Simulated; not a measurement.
# Migration of V in GaP, part 2 of 4

How high is the barrier in GaP when V trades places with a neighbouring Ga vacancy? Supercell of 16 sites; relaxed ends, then a climbing-image band.

DFT PBE, scalar-relativistic, plane waves, PAW.

**4. Changing settings: symmetry.detect false, n_extra_bands 2**

Contents of input.yaml:

```yaml
crystal:
  lattice:
    - [-5.5051169764, 5.5051169764, 0.0]
    - [-5.5051169764, 0.0, 5.5051169764]
    - [0.0, 5.5051169764, 5.5051169764]
  atoms:
    - { symbol: V, position: [0.994595424, 1.005404576, 0.505404576], spin: 2.0 }
    - { symbol: Ga, position: [1.0134495075, 0.5003998494, 0.4970973448] }
    - { symbol: Ga, position: [1.0134495075, 0.9970973448, 0.0003998494] }
    - { symbol: Ga, position: [0.4890532984, 0.5003998494, 0.4970973448] }
    - { symbol: Ga, position: [0.4890532984, 0.9970973448, 0.0003998494] }
    - { symbol: Ga, position: [1.0042552689, 0.4957447311, -0.0042552689] }
    - { symbol: Ga, position: [0.4993780019, 0.5006219981, 0.0006219981] }
    - { symbol: P, position: [0.8821305513, 0.8856731542, 0.3856731542] }
    - { symbol: P, position: [0.3465231402, 0.8856731542, 0.3856731542] }
    - { symbol: P, position: [0.873975169, 0.3773092795, 0.3747403824] }
    - { symbol: P, position: [0.873975169, 0.8747403824, 0.8773092795] }
    - { symbol: P, position: [0.3835603499, 0.3575005266, 0.3753787737] }
    - { symbol: P, position: [0.3835603499, 0.8753787737, 0.8575005266] }
    - { symbol: P, position: [0.8751634468, 0.3734795179, 0.8734795179] }
    - { symbol: P, position: [0.3778775175, 0.3734795179, 0.8734795179] }
  symmetry: { detect: false }
basis:
  ecutwfc: 420
  xc_grid: 2
kpoints:
  mp_grid: { grid: [2, 2, 2], shift: [0.0, 0.0, 0.0] }
hamiltonian:
  xc: pbe
scf:
  occupations: { method: gaussian, width: 0.02 }
  n_extra_bands: 2
output:
  forces: true
  eigenvalues: true
magnetization:
  spin_polarized: true
```

Run with:

```sh
$ dft run input.yaml --threads 4 --pin off --max-ram 10240MiB --backend cpu --events-out ev --progress --plain --runs-dir out
```

Output, shortened:

```text
Warning: the band count 68 (scf.n_extra_bands) hosts the net moment |M| = 2.0000 μB (N_el = 131) but caps the reachable moment at 2·n_bands − N_el = 5.0000 μB, below the 82 bands that the automatic rule leaves for it — a moment growing past the seed, or the majority channel's smearing [...]
Warning: RAYON_NUM_THREADS=4 ignored (pool sized by the plan → 4); use --threads N
scf.n_extra_bands = 2 over 66 filled bands (N_el = 131.0): the run solves 68 bands
[...]
Pseudopotentials: kind: paw
Pseudopotential: V, paw, valence charge 13, recommended cutoff 420 eV (normal), V.paw
[...]
E sigma→0 (E₀):  -31657.899093 eV
Entropy (-TS):   -0.000104 eV (-0.007 meV/atom)
Fermi energy:    6.051778 eV
[...]
--- Forces (eV/Å), atoms counted from 1 ---
  atom   1  V      0.00000015     0.00000012     0.01466522
  atom   2  Ga    -0.00095310     0.00445056     0.00121672
  atom   3  Ga    -0.00445052     0.00095246     0.00121691
  atom   4  Ga     0.00445055    -0.00095313     0.00121671
  atom   5  Ga     0.00095249    -0.00445049     0.00121691
  atom   6  Ga    -0.00000001    -0.00000002     0.00295866
  atom   7  Ga    -0.00000002    -0.00000000    -0.00934754
  atom   8  P      0.00158497    -0.00158431    -0.01075199
[...]
--- Band table (eV; the first three rows and the last of 16) ---
[...]
```

Wall time 7.1 s (4 threads of Intel Xeon 6975P-C (Granite Rapids), shared host); peak memory 1.2 GiB.

```tsv
run	ending	energy change	gap (eV)	abs. moment (μB)	force (eV/Å)	cycles	time
step 2	converged	0	0.00	0.41	0.01	-	31 s
variant	converged	0.0 meV/atom	0.00	0.41	0.01	17	7.1 s
```

With the changed use of symmetry and band count the energy agrees within 0.5 meV/atom.

**5. Relaxing the second end**

V now sits on the site that was empty.

Contents of input.yaml:

```yaml
crystal:
  lattice:
    - [-5.5051169764, 5.5051169764, 0.0]
    - [-5.5051169764, 0.0, 5.5051169764]
    - [0.0, 5.5051169764, 5.5051169764]
  atoms:
    - { symbol: V, position: [0.5, 1.0, 0.5], spin: -0.11 }
    - { symbol: Ga, position: [1.0, 0.5, 0.5] }
    - { symbol: Ga, position: [1.0, 1.0, 0.0] }
    - { symbol: Ga, position: [0.5, 0.5, 0.5] }
    - { symbol: Ga, position: [0.5, 1.0, 0.0] }
    - { symbol: Ga, position: [1.0, 0.5, 0.0] }
    - { symbol: Ga, position: [0.5, 0.5, 0.0] }
    - { symbol: P, position: [0.875, 0.875, 0.375], spin: 0.07 }
    - { symbol: P, position: [0.375, 0.875, 0.375], spin: 0.07 }
    - { symbol: P, position: [0.875, 0.375, 0.375], spin: 0.01 }
    - { symbol: P, position: [0.875, 0.875, 0.875], spin: 0.01 }
    - { symbol: P, position: [0.375, 0.375, 0.375], spin: 0.07 }
    - { symbol: P, position: [0.375, 0.875, 0.875], spin: 0.07 }
    - { symbol: P, position: [0.875, 0.375, 0.875] }
    - { symbol: P, position: [0.375, 0.375, 0.875] }
basis:
  ecutwfc: 420
  xc_grid: 2
kpoints:
  mp_grid: { grid: [2, 2, 2], shift: [0.0, 0.0, 0.0] }
hamiltonian:
  xc: pbe
scf:
  occupations: { method: gaussian, width: 0.02 }
output:
  forces: true
  stress: false
  eigenvalues: true
  populations: true
  write_density: true
  write_potential: true
  elf: true
  volumetric_format: npy
magnetization:
  spin_polarized: true
relax:
  adjacent_minimum: "off"
  f_tol: 0.02
  max_steps: 60
```

Run with:

```sh
$ dft run input.yaml --threads 4 --pin off --max-ram 10240MiB --backend cpu --events-out ev --progress --plain --runs-dir out
```

Output, shortened:

```text
Warning: RAYON_NUM_THREADS=4 ignored (pool sized by the plan → 4); use --threads N
[...]
[... 5 set-up lines as earlier in the session ...]
[...]
Crystal: 15 atoms, lattice volume = 333.680 Å³
[...]
spin=Collinear: Resta preconditioning applied to the charge; magnetization (m = ρ↑ − ρ↓) channel mixes plain (no charge-response kernel on spin).
[...]
spin=Collinear: Kerker preconditioning applied to the charge; magnetization (m = ρ↑ − ρ↓) channel mixes plain (no charge-response kernel on spin).
[...]
SCF iter   8: F=—  HF=-31657.844033 eV  |F-HF|=—  |Δ(HF+E_count)|=   1.35e-4  Δρ=6.68e-5 (↑6.32e-5 ↓6.68e-5)  dr2=1.06e-4  dr2_m=4.23e-6  M=0.278 μB ∫|m|=0.418 μB  β_m=0.85  ethr=3.41e-7  ⟨swp⟩=2.0  Hψ=1502  notcnv=0  defer=85
```

(Continued in part 3 of 4.)
